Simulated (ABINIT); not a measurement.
# CoMo (P1) in ABINIT: single point with PBE

Aim: the single point of CoMo with PBE.

Everything below comes from runs of ABINIT 10.8.3 (patched build). Logs are shortened: lines on timing, memory, paths and dates and some standing lists are left out, and cuts for length are marked. The log counts tension as positive stress, the text compression.

**1. The cell of the first run**

The typed cell holds 2 atoms: a = 3.000 Å, b = 3.000 Å, c = 3.000 Å, α = 90.00°, β = 90.00°, γ = 90.00°.

The cell comes from a database or a generator and needn't be the stable form of this composition.

**2. Single point, PBE, collinear spin, ferromagnetic start (atoms moved at random, drawn with an rms of 0.05 Å)**

Contents of run.abi:

```
# Pseudopotentials
pp_dirpath "./"
pseudos "Mo.GGA_PBE-JTH.xml, Co.GGA_PBE-JTH.xml"

# Structure
acell 3*1.0
rprim
     5.6686946040     0.0000000000     0.0000000000
     0.0000000000     5.6686946040     0.0000000000
     0.0000000000     0.0000000000     5.6686946040
ntypat 2
znucl 42 27
natom 2
typat 1 2
xred
     0.0174830000    -0.0123940000     0.0056810000
     0.4992360000     0.5088780000     0.4939770000
chkprim 0
chksymtnons 0
tolsym 1.0e-6

# Plane-wave basis
ecut 26.0
pawecutdg 48.0
pawxcdev 0

# k points
kptopt 1
ngkpt 9 9 9
nshiftk 1
shiftk 0.0 0.0 0.0

# Exchange and correlation
ixc 11

# Bands and occupations
nband 21
occopt 3
tsmear 0.05 eV

# Spin
nsppol 2
spinat
     0.0000000000     0.0000000000     1.0000000000
     0.0000000000     0.0000000000     2.0000000000

# SCF cycle
nstep 100
tolvrs 1.0e-9

# Output
iomode 3
prtwf 0
prtden 0
prteig 0
prtebands 0
enunit 2
```

Potentials or basis: JTH PAW PBE v2.0.

On the command line:

```bash
mpirun --bind-to none -np 4 abinit run.abi > log 2>&1
```

run.abo:

```text
.Version 10.8.3 of ABINIT
 Symmetries : space group P1 (#  1); Bravais aP (primitive triclinic)
================================================================================
 Values of the parameters that define the memory need of the present run
     intxc =       0    ionmov =       0      iscf =      17    lmnmax =      18
     lnmax =       6     mgfft =      30  mpssoang =       3    mqgrid =    3001
     natom =       2  nloc_mem =       2    nspden =       2   nspinor =       1
    nsppol =       2      nsym =       1    n1xccc =       1    ntypat =       2
    occopt =       3   xclevel =       2
       mpw =        1169          nfft =       27000          nkpt =         365
Pmy_natom=         1
 PAW method is used; the additional fine FFT grid is defined by:
   mgfftf=        36    nfftf =     46656
================================================================================
================================================================================

--------------------------------------------------------------------------------
------------- Echo of variables that govern the present computation ------------
--------------------------------------------------------------------------------
 -outvars: echo values of preprocessed input variables --------
            acell      1.0000000000E+00  1.0000000000E+00  1.0000000000E+00 Bohr
              amu      9.59400000E+01  5.89332000E+01
          chkprim           0
      chksymtnons           0
             ecut      2.60000000E+01 Hartree
           enunit           2
                       outvar_i_n : Printing only first  50 k-points.
              ixc          11
                       outvar_i_n : Printing only first  50 k-points.
         kptrlatt        9    0    0      0    9    0      0    0    9
          kptrlen      5.10182514E+01
            natom           2
            nband          21
            ngfft          30      30      30
          ngfftdg          36      36      36
             nkpt         365
           nspden           2
           nsppol           2
            nstep         100
             nsym           1
           ntypat           2
                       prtocc : prtvol=0, do not print more k-points.
                       1.000000  1.000000  1.000000  1.000000  1.000000  1.000000
                       1.000000  1.000000  1.000000  1.000000  1.000000  1.000000
                       1.000000  1.000000  1.000000  1.000000  0.000000  0.000000
                       0.000000  0.000000  0.000000
                       1.000000  1.000000  1.000000  1.000000  1.000000  1.000000
                       1.000000  1.000000  1.000000  1.000000  1.000000  1.000000
                       1.000000  1.000000  1.000000  1.000000  0.000000  0.000000
                       0.000000  0.000000  0.000000
                       1.000000  1.000000  1.000000  1.000000  1.000000  1.000000
                       1.000000  1.000000  1.000000  1.000000  1.000000  1.000000
                       1.000000  1.000000  1.000000  1.000000  0.000000  0.000000
                       0.000000  0.000000  0.000000
                       1.000000  1.000000  1.000000  1.000000  1.000000  1.000000
                       1.000000  1.000000  1.000000  1.000000  1.000000  1.000000
                       1.000000  1.000000  1.000000  1.000000  0.000000  0.000000
                       0.000000  0.000000  0.000000
                       1.000000  1.000000  1.000000  1.000000  1.000000  1.000000
[... 168 lines left out ...]
                       1.000000  1.000000  1.000000  1.000000  1.000000  1.000000
                       1.000000  1.000000  1.000000  1.000000  0.000000  0.000000
                       0.000000  0.000000  0.000000
                       1.000000  1.000000  1.000000  1.000000  1.000000  1.000000
                       1.000000  1.000000  1.000000  1.000000  1.000000  1.000000
                       1.000000  1.000000  1.000000  1.000000  0.000000  0.000000
                       0.000000  0.000000  0.000000
                       1.000000  1.000000  1.000000  1.000000  1.000000  1.000000
                       1.000000  1.000000  1.000000  1.000000  1.000000  1.000000
                       1.000000  1.000000  1.000000  1.000000  0.000000  0.000000
                       0.000000  0.000000  0.000000
                       1.000000  1.000000  1.000000  1.000000  1.000000  1.000000
                       1.000000  1.000000  1.000000  1.000000  1.000000  1.000000
                       1.000000  1.000000  1.000000  1.000000  0.000000  0.000000
                       0.000000  0.000000  0.000000
                       prtocc : prtvol=0, do not print more k-points.
           occopt           3
        pawecutdg      4.80000000E+01 Hartree
         pawxcdev           0
           prtden           0
        prtebands           0
           prteig           0
            prtwf           0
            rprim      5.6686946040E+00  0.0000000000E+00  0.0000000000E+00
                       0.0000000000E+00  5.6686946040E+00  0.0000000000E+00
                       0.0000000000E+00  0.0000000000E+00  5.6686946040E+00
          spgroup           1
           spinat      0.0000000000E+00  0.0000000000E+00  1.0000000000E+00
                       0.0000000000E+00  0.0000000000E+00  2.0000000000E+00
           tolsym      1.00000000E-06
           tolvrs      1.00000000E-09
           tsmear      1.83746611E-03 Hartree
            typat      1  2
           useylm           1
                       outvars : Printing only first  50 k-points.
           xangst      5.2444524317E-02 -3.7178827111E-02  1.7041545652E-02
[... 137 lines left out ...]
cartesian_stress_tensor: # hartree/bohr^3
- [  1.57983293E-04,   1.22737153E-05,  -7.70463929E-06, ]
- [  1.22737153E-05,   1.50980793E-04,   8.27819393E-06, ]
- [ -7.70463929E-06,   8.27819393E-06,   1.61714850E-04, ]
pressure_GPa:  -4.6160E+00
xred      :
- [  1.7483E-02,  -1.2394E-02,   5.6810E-03, Mo]
- [  4.9924E-01,   5.0888E-01,   4.9398E-01, Co]
cartesian_forces: # hartree/bohr
- [  1.43779229E-03,  -1.47827002E-03,   1.03302440E-03, ]
- [ -1.43779229E-03,   1.47827002E-03,  -1.03302440E-03, ]
force_length_stats: {min:   2.30644062E-03, max:   2.30644062E-03, mean:   2.30644062E-03, }
...

 Integrated electronic and magnetization densities in atomic spheres:
 ------------------------------------------------------------------------------------------------------------
 Radius=ratsph(iatom), smearing ratsm=  0.0000. Diff(up-dn)=approximate z local magnetic moment.
    Atom    Radius    up_density   dn_density  Total(up+dn)  Diff(up-dn)
    1 Mo   2.20740     5.612776     5.612777     11.225552    -0.000001
    2 Co   2.10903     7.805447     7.805440     15.610887     0.000008
 ------------------------------------------------------------------------------------------------------------
  Sum:                13.418223    13.418216     26.836439     0.000007
 Total magnetization (from the atomic spheres):                0.000007
 Total magnetization (exact up - dn):                          0.000006

================================================================================

 ----iterations are completed or convergence reached----

 Mean square residual over all n,k,spin=   22.807E-09; max=  30.970E-06
 reduced coordinates (array xred) for    2 atoms
       0.017483000000     -0.012394000000      0.005681000000
       0.499236000000      0.508878000000      0.493977000000
 rms dE/dt=  7.5564E-03; max dE/dt=  8.9020E-03; dE/dt below (all hartree)
    1      -0.008226931715      0.008901976148     -0.006134420909
    2       0.008073879107     -0.007857746434      0.005577378821

 cartesian coordinates (angstrom) at end:
    1      0.05244452431652    -0.03717882711085     0.01704154565247
    2      1.49758019457082     1.52650372619926     1.48180454088550

 cartesian forces (hartree/bohr) at end:
    1      0.00143779229262    -0.00147827002092     0.00103302440405
    2     -0.00143779229262     0.00147827002092    -0.00103302440405
 frms,max,avg= 1.3316241E-03 1.4782700E-03   1.350E-05 -9.210E-05  4.913E-05 h/b

 cartesian forces (eV/Angstrom) at end:
    1      0.07393425233817    -0.07601570081546     0.05312025064598
    2     -0.07393425233817     0.07601570081546    -0.05312025064598
 frms,max,avg= 6.8474865E-02 7.6015701E-02   6.942E-04 -4.736E-03  2.527E-03 e/A
 length scales=  1.000000000000  1.000000000000  1.000000000000 bohr
              =  0.529177210544  0.529177210544  0.529177210544 angstroms
 Fermi (or HOMO) energy (hartree) =   0.49865   Average Vxc (hartree)=  -0.46477
 Magnetization (Bohr magneton)=  6.20691046E-06
 Total spin up =  1.55000031E+01   Total spin down =  1.54999969E+01
 Eigenvalues (hartree) for nkpt= 365  k points, SPIN UP:
 kpt#   1, nband= 21, wtk=  0.00137, kpt=  0.0000  0.0000  0.0000 (reduced coord)
  -2.99052   -1.74884   -1.64131   -1.64110   -1.64090   -0.78828   -0.78810   -0.78799
   0.20660    0.32376    0.32428    0.43311    0.43480    0.43483    0.50493    0.50557
   0.59075    0.59082    0.59241    0.82568    0.82612
      occupation numbers for kpt#   1
   1.00000    1.00000    1.00000    1.00000    1.00000    1.00000    1.00000    1.00000
   1.00000    1.00000    1.00000    1.00000    1.00000    1.00000    0.03181    0.02257
   0.00000    0.00000    0.00000    0.00000    0.00000
 prteigrs : prtvol=0 or 1, do not print more k-points.

 Eigenvalues (hartree) for nkpt= 365  k points, SPIN DOWN:
 kpt#   1, nband= 21, wtk=  0.00137, kpt=  0.0000  0.0000  0.0000 (reduced coord)
  -2.99052   -1.74884   -1.64131   -1.64110   -1.64090   -0.78828   -0.78810   -0.78799
   0.20660    0.32376    0.32428    0.43311    0.43480    0.43483    0.50493    0.50557
   0.59075    0.59082    0.59241    0.82545    0.82596
      occupation numbers for kpt#   1
   1.00000    1.00000    1.00000    1.00000    1.00000    1.00000    1.00000    1.00000
   1.00000    1.00000    1.00000    1.00000    1.00000    1.00000    0.03180    0.02257
   0.00000    0.00000    0.00000    0.00000    0.00000
 prteigrs : prtvol=0 or 1, do not print more k-points.

 Fermi (or HOMO) energy (eV) =  13.56893   Average Vxc (eV)= -12.64710
 Eigenvalues (   eV  ) for nkpt= 365  k points, SPIN UP:
 kpt#   1, nband= 21, wtk=  0.00137, kpt=  0.0000  0.0000  0.0000 (reduced coord)
 -81.37611  -47.58823  -44.66237  -44.65670  -44.65127  -21.45020  -21.44521  -21.44218
   5.62182    8.81002    8.82413   11.78556   11.83158   11.83237   13.73972   13.75734
  16.07520   16.07702   16.12042   22.46797   22.47974
 prteigrs : prtvol=0 or 1, do not print more k-points.

 Eigenvalues (   eV  ) for nkpt= 365  k points, SPIN DOWN:
 kpt#   1, nband= 21, wtk=  0.00137, kpt=  0.0000  0.0000  0.0000 (reduced coord)
 -81.37610  -47.58823  -44.66236  -44.65669  -44.65126  -21.45020  -21.44521  -21.44218
   5.62182    8.81001    8.82414   11.78557   11.83159   11.83237   13.73973   13.75734
  16.07520   16.07701   16.12042   22.46177   22.47553
 prteigrs : prtvol=0 or 1, do not print more k-points.

--- !EnergyTerms
iteration_state     : {dtset: 1, }
comment             : Components of total free energy in Hartree
kinetic             :  2.14287665899602E+01
hartree             :  4.90439179923320E+01
xc                  : -6.99015921712820E+00
Ewald energy        : -1.54964238953920E+02
psp_core            :  7.28847856353009E+00
local_psp           : -1.65085767454096E+02
PAW spherical_terms :  3.40509263032249E+01
internal            : -2.15228076176098E+02
'-kT*entropy'       : -9.96017044931991E-04
total_energy        : -2.15229072193143E+02
total_energy_eV     : -5.85668141481173E+03
...

--- !EnergyTermsDC
iteration_state     : {dtset: 1, }
comment             : '"Double-counting" decomposition of free energy'
band_energy         : -1.79822173835033E+01
Ewald energy        : -1.54964238953920E+02
psp_core            :  7.28847856353009E+00
xc_dc               : -4.69203920028463E+01
PAW spherical_terms : -2.64970555557457E+00
internal            : -2.15228075332314E+02
'-kT*entropy'       : -9.96017044931991E-04
total_energy_dc     : -2.15229071349359E+02
total_energy_dc_eV  : -5.85668139185122E+03
...

--- !EnergyTermsWithPAWCore
iteration_state     : {dtset: 1, }
comment             : 'Components of total free energy, including PAW core contributions'
Total energy        : -5.44244537740374E+03
Total energy DC     : -5.44244537655996E+03
Total energy (eV)   : -1.48096483287187E+05
Total energy DC (eV): -1.48096483264226E+05
...

 Cartesian components of stress tensor (hartree/bohr^3)
  sigma(1 1)=  1.57983293E-04  sigma(3 2)=  8.27819393E-06
  sigma(2 2)=  1.50980793E-04  sigma(3 1)= -7.70463929E-06
  sigma(3 3)=  1.61714850E-04  sigma(2 1)=  1.22737153E-05

-Cartesian components of stress tensor (GPa)         [Pressure= -4.6160E+00 GPa]
- sigma(1 1)=  4.64802897E+00  sigma(3 2)=  2.43552874E-01
- sigma(2 2)=  4.44200828E+00  sigma(3 1)= -2.26678314E-01
- sigma(3 3)=  4.75781515E+00  sigma(2 1)=  3.61105171E-01

== END DATASET(S) ==============================================================
================================================================================

 -outvars: echo values of variables after computation  --------
            acell      1.0000000000E+00  1.0000000000E+00  1.0000000000E+00 Bohr
           etotal     -2.1522907135E+02
            fcart      1.4377922926E-03 -1.4782700209E-03  1.0330244041E-03
                      -1.4377922926E-03  1.4782700209E-03 -1.0330244041E-03
            rprim      5.6686946040E+00  0.0000000000E+00  0.0000000000E+00
                       0.0000000000E+00  5.6686946040E+00  0.0000000000E+00
                       0.0000000000E+00  0.0000000000E+00  5.6686946040E+00
           strten      1.5798329349E-04  1.5098079270E-04  1.6171485017E-04
                       8.2781939274E-06 -7.7046392918E-06  1.2273715308E-05
           xangst      5.2444524317E-02 -3.7178827111E-02  1.7041545652E-02
                       1.4975801946E+00  1.5265037262E+00  1.4818045409E+00
             xred      1.7483000000E-02 -1.2394000000E-02  5.6810000000E-03
                       4.9923600000E-01  5.0887800000E-01  4.9397700000E-01
 Calculation completed.
```

Wall time 8.5 min (4 MPI ranks of Intel Xeon Platinum 8259CL at 2.50GHz (Skylake/Cascade Lake), shared host); peak memory 0.96 GiB.

Results:

```yaml
Free_energy: -5856.6814 eV
Pressure: -4.6 GPa
Largest_force: 0.119 eV/Å
Band_gap_on_the_k_mesh: none (metal or under the smearing width)
Net_moment: 0.00 μB per cell
Valence_electrons_inside_the_program's_atomic_spheres: Mo 11.23; Co 15.61
```

Forces on the atoms (eV/Å):
```
Mo   0.074 -0.076  0.053
Co  -0.074  0.076 -0.053
```

Levels at points of the mesh, in eV from the Fermi level:
Spin up:
| k point | band 12 | band 13 | band 14 | band 15 | band 16 | band 17 | band 18 | band 19 | band 20 | band 21 |
| --- | --- | --- | --- | --- | --- | --- | --- | --- | --- | --- |
| (0.00, 0.00, 0.00) | -1.78 | -1.74 | -1.74 | 0.17 | 0.19 | 2.51 | 2.51 | 2.55 | 8.90 | 8.91 |
Spin down:
```csv
k point,band 14,band 15,band 16,band 17,band 18,band 19
"(0.00, 0.00, 0.00)",-1.74,0.17,0.19,2.51,2.51,2.55
```

Caveat: the starting moments collapsed, and a magnetic state may lie lower; small starting moments can end in a higher magnetic state in this program.
